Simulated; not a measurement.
**C3H5NSe: single points with varied inputs**

How do the results and run time of C3H5NSe respond when the settings are drawn wide?

Program: an electronic-structure code, Gaussian basis. Level of theory: the settings change from run to run. These are calculated values, not measurements.

## 1. The relaxed structure

The structure was relaxed beforehand with PBE0-D4 in a triple-zeta def2 set.

SMILES `CC1N=C[Se]1`, 10 atoms, charge 0, spin multiplicity 1.

Atoms are counted from 1 here; the program's logs count them from 0.

Bond lengths: C1–C2 1.498 Å, C1–H6 1.091 Å, C1–H7 1.091 Å, C1–H8 1.094 Å, C2–N3 1.452 Å, C2–Se5 2.024 Å, C2–H9 1.092 Å, N3–C4 1.272 Å, C4–Se5 1.897 Å, C4–H10 1.087 Å. Angles: C2–C1–H6 111.1°, C2–C1–H7 110.9°, C2–C1–H8 108.9°, H6–C1–H7 109.0°, H6–C1–H8 108.6°, H7–C1–H8 108.5°, C1–C2–N3 114.9°, C1–C2–Se5 116.4°, C1–C2–H9 113.1°, N3–C2–Se5 92.1°, N3–C2–H9 110.8°, Se5–C2–H9 107.7°, C2–N3–C4 99.5°, N3–C4–Se5 104.4°, N3–C4–H10 126.5°, Se5–C4–H10 129.0°, C2–Se5–C4 64.0°.

## 2. RPBE/cc-pVTZ-DK

Input file in.yaml:

```yaml
crystal:
  periodic: [false, false, false]
  atoms:
    - {symbol: C, position_ang: [-1.214614, -0.668808, 0.027954]}
    - {symbol: C, position_ang: [-0.075110, 0.191594, 0.482181]}
    - {symbol: N, position_ang: [1.243687, -0.367359, 0.246464]}
    - {symbol: C, position_ang: [1.732979, 0.552288, -0.482844]}
    - {symbol: Se, position_ang: [0.330556, 1.819267, -0.651178]}
    - {symbol: H, position_ang: [-2.169790, -0.159658, 0.166761]}
    - {symbol: H, position_ang: [-1.104676, -0.936011, -1.023919]}
    - {symbol: H, position_ang: [-1.220987, -1.588890, 0.620270]}
    - {symbol: H, position_ang: [-0.175311, 0.523935, 1.517324]}
    - {symbol: H, position_ang: [2.736267, 0.582542, -0.900112]}
basis:
  gaussian: {orbitals: cc-pVTZ-DK}
hamiltonian: {xc: {name: RPBE}}
```

Launch:

```bash
$ dft run in.yaml --threads 4 --pin off --events-out ev --progress --plain --max-ram 10444MiB
```

Standard output:

```text
Functional definition: RPBE
  name "RPBE"
  cite "Hammer, Hansen & Nørskov, Phys. Rev. B 59, 7413 (1999) doi:10.1103/PhysRevB.59.7413"
  cite "Perdew, Burke & Ernzerhof, Phys. Rev. Lett. 77, 3865 (1996) doi:10.1103/PhysRevLett.77.3865"
  parameter kappa = 0.804
  parameter beta = 0.06672455060314922
  exchange = rpbe_x(kappa = kappa, mu = beta*pi^2/3)
  correlation = pbe_c(beta = beta)
1349 factors; their error is unknown
mean field evaluation 1: about -70781.5291 eV, gradient 9.7e1 eV
mean field evaluation 2: about -70530.2789 eV, gradient 2.7e2 eV
mean field evaluation 4: about -70795.1038 eV, gradient 6.3e1 eV
mean field evaluation 8: about -70803.8438 eV, gradient 5.1e-1 eV
mean field evaluation 16: about -70803.8183 eV, gradient 1.3e-3 eV
mean field -70803.81831025 eV, -2601.9923303499 hartree, gradient 8.4e-5 eV, S^2 0.000000; 0 other end points of the search recorded, 0 dependent functions left out
reference -70803.81834713 eV, -2601.9923317054 hartree; 32, 32 occupied and 201, 201 virtual orbitals, 1349 factors
Total energy: -70803.81834713 eV, -2601.9923317054 hartree
Relativity: scalar
```

Run time: 0.95 s. Hardware: 4 threads of AMD EPYC 9R45, shared host; peak memory 0.33 GiB.

## 3. SVWN5/def2-mTZVP

Options: the search for lower states set to full.

Changes to in.yaml since step 2:

```diff
@@ -14,3 +14,4 @@
 basis:
-  gaussian: {orbitals: cc-pVTZ-DK}
-hamiltonian: {xc: {name: RPBE}}
+  gaussian: {orbitals: def2-mTZVP}
+hamiltonian: {xc: {name: SVWN5}}
+scf: {lower_state_search: full}
```

The command is unchanged.

Standard output:

```text
Functional definition: SVWN5
  name "SVWN5"
  cite "Dirac, Proc. Camb. Phil. Soc. 26, 376 (1930) doi:10.1017/S0305004100016108"
  cite "Slater, Phys. Rev. 81, 385 (1951) doi:10.1103/PhysRev.81.385"
  cite "Vosko, Wilk & Nusair, Can. J. Phys. 58, 1200 (1980) doi:10.1139/p80-159"
  exchange = slater_x
  correlation = vwn5_c
1280 factors; their error is unknown
mean field evaluation 1: about -69871.5346 eV, gradient 1.1e2 eV
mean field evaluation 2: about -69594.8431 eV, gradient 2.8e2 eV
mean field evaluation 4: about -69886.8568 eV, gradient 7.1e1 eV
mean field evaluation 8: about -69898.1582 eV, gradient 5.2e-1 eV
mean field evaluation 16: about -69898.0902 eV, gradient 2.0e-3 eV
mean field evaluation 32: about -69861.9876 eV, gradient 6.5e1 eV
mean field -69898.09021959 eV, -2568.7074369426 hartree, gradient 6.8e-5 eV, S^2 0.000000; 2 other end points of the search recorded, 0 dependent functions left out
reference -69898.09025539 eV, -2568.7074382583 hartree; 32, 32 occupied and 95, 95 virtual orbitals, 1280 factors
Total energy: -69898.09025539 eV, -2568.7074382583 hartree
```

Wall time 0.5 s (4 threads of AMD EPYC 9R45, shared host).

## 4. r2SCAN0/pcseg-2

Set apart from the defaults: coordinates scaled by 0.92, density fitting with cc-pVTZ-jkfit, D4 dispersion, the search for lower states set to off.

Input file in.yaml:

```yaml
crystal:
  periodic: [false, false, false]
  atoms:
    - {symbol: C, position_ang: [-1.117445, -0.615303, 0.025718]}
    - {symbol: C, position_ang: [-0.069101, 0.176266, 0.443607]}
    - {symbol: N, position_ang: [1.144192, -0.337970, 0.226747]}
    - {symbol: C, position_ang: [1.594340, 0.508105, -0.444216]}
    - {symbol: Se, position_ang: [0.304111, 1.673726, -0.599084]}
    - {symbol: H, position_ang: [-1.996207, -0.146885, 0.153420]}
    - {symbol: H, position_ang: [-1.016302, -0.861130, -0.942006]}
    - {symbol: H, position_ang: [-1.123308, -1.461779, 0.570649]}
    - {symbol: H, position_ang: [-0.161286, 0.482021, 1.395938]}
    - {symbol: H, position_ang: [2.517365, 0.535938, -0.828103]}
basis:
  gaussian: {orbitals: pcseg-2, fitting: {mean_field: cc-pVTZ-jkfit}}
hamiltonian: {xc: {name: r2SCAN0}, dispersion: d4}
scf: {lower_state_search: off}
```

Same command.

Standard output:

```text
Functional definition: r2SCAN0
  name "r2SCAN0"
  cite "Bursch, Neugebauer, Ehlert & Grimme, J. Chem. Phys. 156, 134105 (2022) doi:10.1063/5.0086040"
  cite "Furness, Kaplan, Ning, Perdew & Sun, J. Phys. Chem. Lett. 11, 8208 (2020) doi:10.1021/acs.jpclett.0c02405"
  cite "Furness, Kaplan, Ning, Perdew & Sun, J. Phys. Chem. Lett. 11, 9248 (2020) doi:10.1021/acs.jpclett.0c03077"
  parent r2scan
  parameter a = 0.25
  parameter k0 = 0.174
  parameter k1 = 0.065
  parameter a1 = 4.9479
  exchange = (1 - a)*r2scan_x(k0 = k0, k1 = k1, a1 = a1) + a*exact_x
  correlation = r2scan_c
these checks for a lower state are left out or cut short: stability, starts, cluster_reference, orbital_swaps, neighbouring_geometries, increment
673 factors; integrals over basis functions are off by at most 7.6e-1 eV
mean field evaluation 1: about -70009.7797 eV, gradient 8.9e1 eV
mean field evaluation 2: about -69965.7372 eV, gradient 1.6e2 eV
mean field evaluation 4: about -70026.8798 eV, gradient 1.5e1 eV
mean field evaluation 8: about -70027.3434 eV, gradient 2.7e-1 eV
mean field evaluation 16: about -70027.3435 eV, gradient 1.7e-5 eV
mean field -70027.34349889 eV, -2573.4574073460 hartree, gradient 3.6e-6 eV, S^2 0.000000; 0 other end points of the search recorded, 0 dependent functions left out
reference -70027.34350943 eV, -2573.4574077334 hartree; 32, 32 occupied and 201, 201 virtual orbitals, 673 factors
Total energy: -70027.41050749 eV, -2573.4598698666 hartree
Checks for a lower state left out: stability, starts, cluster_reference, orbital_swaps, neighbouring_geometries, increment
```

Wall time 1.1 s (4 threads of AMD EPYC 9R45, shared host); peak memory 0.42 GiB.

## 5. RPBE/ANO-RCC-VTZP

This run has D3(BJ) dispersion.

Input file in.yaml:

```yaml
crystal:
  periodic: [false, false, false]
  atoms:
    - {symbol: C, position_ang: [-1.214614, -0.668808, 0.027954]}
    - {symbol: C, position_ang: [-0.075110, 0.191594, 0.482181]}
    - {symbol: N, position_ang: [1.243687, -0.367359, 0.246464]}
    - {symbol: C, position_ang: [1.732979, 0.552288, -0.482844]}
    - {symbol: Se, position_ang: [0.330556, 1.819267, -0.651178]}
    - {symbol: H, position_ang: [-2.169790, -0.159658, 0.166761]}
    - {symbol: H, position_ang: [-1.104676, -0.936011, -1.023919]}
    - {symbol: H, position_ang: [-1.220987, -1.588890, 0.620270]}
    - {symbol: H, position_ang: [-0.175311, 0.523935, 1.517324]}
    - {symbol: H, position_ang: [2.736267, 0.582542, -0.900112]}
basis:
  gaussian: {orbitals: ANO-RCC-VTZP}
hamiltonian: {xc: {name: RPBE}, dispersion: d3bj}
```

Same command.

Standard output:

```text
Functional definition: RPBE
  name "RPBE"
  cite "Hammer, Hansen & Nørskov, Phys. Rev. B 59, 7413 (1999) doi:10.1103/PhysRevB.59.7413"
  cite "Perdew, Burke & Ernzerhof, Phys. Rev. Lett. 77, 3865 (1996) doi:10.1103/PhysRevLett.77.3865"
  parameter kappa = 0.804
  parameter beta = 0.06672455060314922
  exchange = rpbe_x(kappa = kappa, mu = beta*pi^2/3)
  correlation = pbe_c(beta = beta)
1571 factors; their error is unknown
mean field evaluation 1: about -70780.3346 eV, gradient 9.9e1 eV
mean field evaluation 2: about -70489.1349 eV, gradient 2.8e2 eV
mean field evaluation 4: about -70795.2818 eV, gradient 6.4e1 eV
mean field evaluation 8: about -70804.3477 eV, gradient 5.1e-1 eV
mean field evaluation 16: about -70804.2956 eV, gradient 1.1e-3 eV
mean field -70804.29558356 eV, -2602.0098698207 hartree, gradient 4.4e-5 eV, S^2 0.000000; 0 other end points of the search recorded, 0 dependent functions left out
reference -70804.29565314 eV, -2602.0098723775 hartree; 32, 32 occupied and 201, 201 virtual orbitals, 1571 factors
Total energy: -70805.67975390 eV, -2602.0607371424 hartree
Relativity: scalar
```

Run time: 1.9 s. Hardware: 4 threads of AMD EPYC 9R45, shared host; peak memory 0.44 GiB.

## 6. wB97X/6-31G

This run has multiplicity 3, atoms shaken by 0.15 Å, high accuracy.

Input file in.yaml:

```yaml
crystal:
  periodic: [false, false, false]
  atoms:
    - {symbol: C, position_ang: [-1.494923, -0.603092, -0.075077]}
    - {symbol: C, position_ang: [-0.312355, -0.005474, 0.346311]}
    - {symbol: N, position_ang: [1.574829, -0.436409, 0.089206]}
    - {symbol: C, position_ang: [1.738535, 0.577843, -0.587384]}
    - {symbol: Se, position_ang: [0.310315, 1.718271, -0.690931]}
    - {symbol: H, position_ang: [-1.993743, -0.084613, 0.193189]}
    - {symbol: H, position_ang: [-1.250255, -0.763364, -1.040783]}
    - {symbol: H, position_ang: [-1.331081, -1.519056, 0.672622]}
    - {symbol: H, position_ang: [-0.080648, 0.513220, 1.528942]}
    - {symbol: H, position_ang: [2.848035, 0.366727, -1.027065]}
basis:
  gaussian: {orbitals: 6-31G}
magnetization: {spin_polarized: true, initial_magnetization: 2}
hamiltonian: {xc: {name: wB97X}}
accuracy: high
output: {forces: true}
```

Launched as before.

Standard output:

```text
Functional definition: wB97X
  name "wB97X"
  cite "Chai & Head-Gordon, J. Chem. Phys. 128, 084106 (2008) doi:10.1063/1.2834918"
  cite "Becke, J. Chem. Phys. 107, 8554 (1997) doi:10.1063/1.475007"
  parameter omega = 0.3/bohr
  parameter cx = 0.157706
  parameter cx1 = 0.726479
  parameter cx2 = 1.04760
  parameter cx3 = -5.70635
  parameter cx4 = 13.2794
  parameter css1 = -4.33879
  parameter css2 = 18.2308
  parameter css3 = -31.7430
  parameter css4 = 17.2901
  parameter cos1 = 2.37031
  parameter cos2 = -11.3995
  parameter cos3 = 6.58405
  parameter cos4 = -3.78132
  # The coefficients of nought are those of the uniform gas.
  exchange = spin_sum(e_x_unif_sr(omega)*poly(b97_u_x, 1 - cx, cx1, cx2, cx3, cx4)) + cx*exact_x_sr(omega)
      + exact_x_lr(omega)
  correlation = spin_sum(e_c_pw_same_spin*poly(b97_u_same, 1, css1, css2, css3, css4))
      + integral(e_c_pw_opposite_spin*poly(b97_u_opposite, 1, cos1, cos2, cos3, cos4))
1774 factors; integrals over basis functions are off by at most 5.9e-9 eV
350 factors; integrals over basis functions are off by at most 1.6e-9 eV
mean field evaluation 1: about -70000.0307 eV, gradient 3.7e1 eV
mean field evaluation 2: about -69990.4650 eV, gradient 5.7e1 eV
mean field evaluation 4: about -70006.8473 eV, gradient 2.7e0 eV
mean field evaluation 8: about -70007.1671 eV, gradient 7.1e-1 eV
mean field evaluation 16: about -70007.7125 eV, gradient 2.2e-3 eV
mean field -70007.71245176 eV, -2572.7359796704 hartree, gradient 3.5e-8 eV, S^2 2.015862; 4 other end points of the search recorded, 0 dependent functions left out
the calculation of the forces begins
reference -70007.71244951 eV, -2572.7359795878 hartree; 33, 31 occupied and 42, 44 virtual orbitals, 1774 factors
Total energy: -70007.71244951 eV, -2572.7359795878 hartree
Atom 0 at    -1.494923    -0.603092    -0.075077 Å, force    20.204526   -22.578788    -4.925710 eV/Å
Atom 1 at    -0.312355    -0.005474     0.346311 Å, force     1.294636     7.540996     4.905479 eV/Å
Atom 2 at     1.574829    -0.436409     0.089206 Å, force     2.862270    -2.684479     1.429609 eV/Å
Atom 3 at     1.738535     0.577843    -0.587384 Å, force     6.909035    -2.430312    -1.861018 eV/Å
Atom 4 at     0.310315     1.718271    -0.690931 Å, force    -2.322405     1.092866    -0.106343 eV/Å
Atom 5 at    -1.993743    -0.084613     0.193189 Å, force   -22.724288    19.835795     9.652908 eV/Å
Atom 6 at    -1.250255    -0.763364    -1.040783 Å, force    -1.017620    -1.296039    -3.593355 eV/Å
Atom 7 at    -1.331081    -1.519056     0.672622 Å, force    -1.659170     0.958010    -2.124007 eV/Å
Atom 8 at    -0.080648     0.513220     1.528942 Å, force    -1.162144    -2.552269    -3.308476 eV/Å
Atom 9 at     2.848035     0.366727    -1.027065 Å, force    -2.384842     2.114220    -0.069087 eV/Å
Dipole moment:    -0.132255    -0.059651     0.002694 e Å
```

It took 7 s on 4 threads of AMD EPYC 9R45, shared host; peak memory 0.92 GiB.

Largest force 31.671 eV/Å, dipole 0.70 D, ⟨S²⟩ 2.016.

(Part 1 of 2 ends here.)
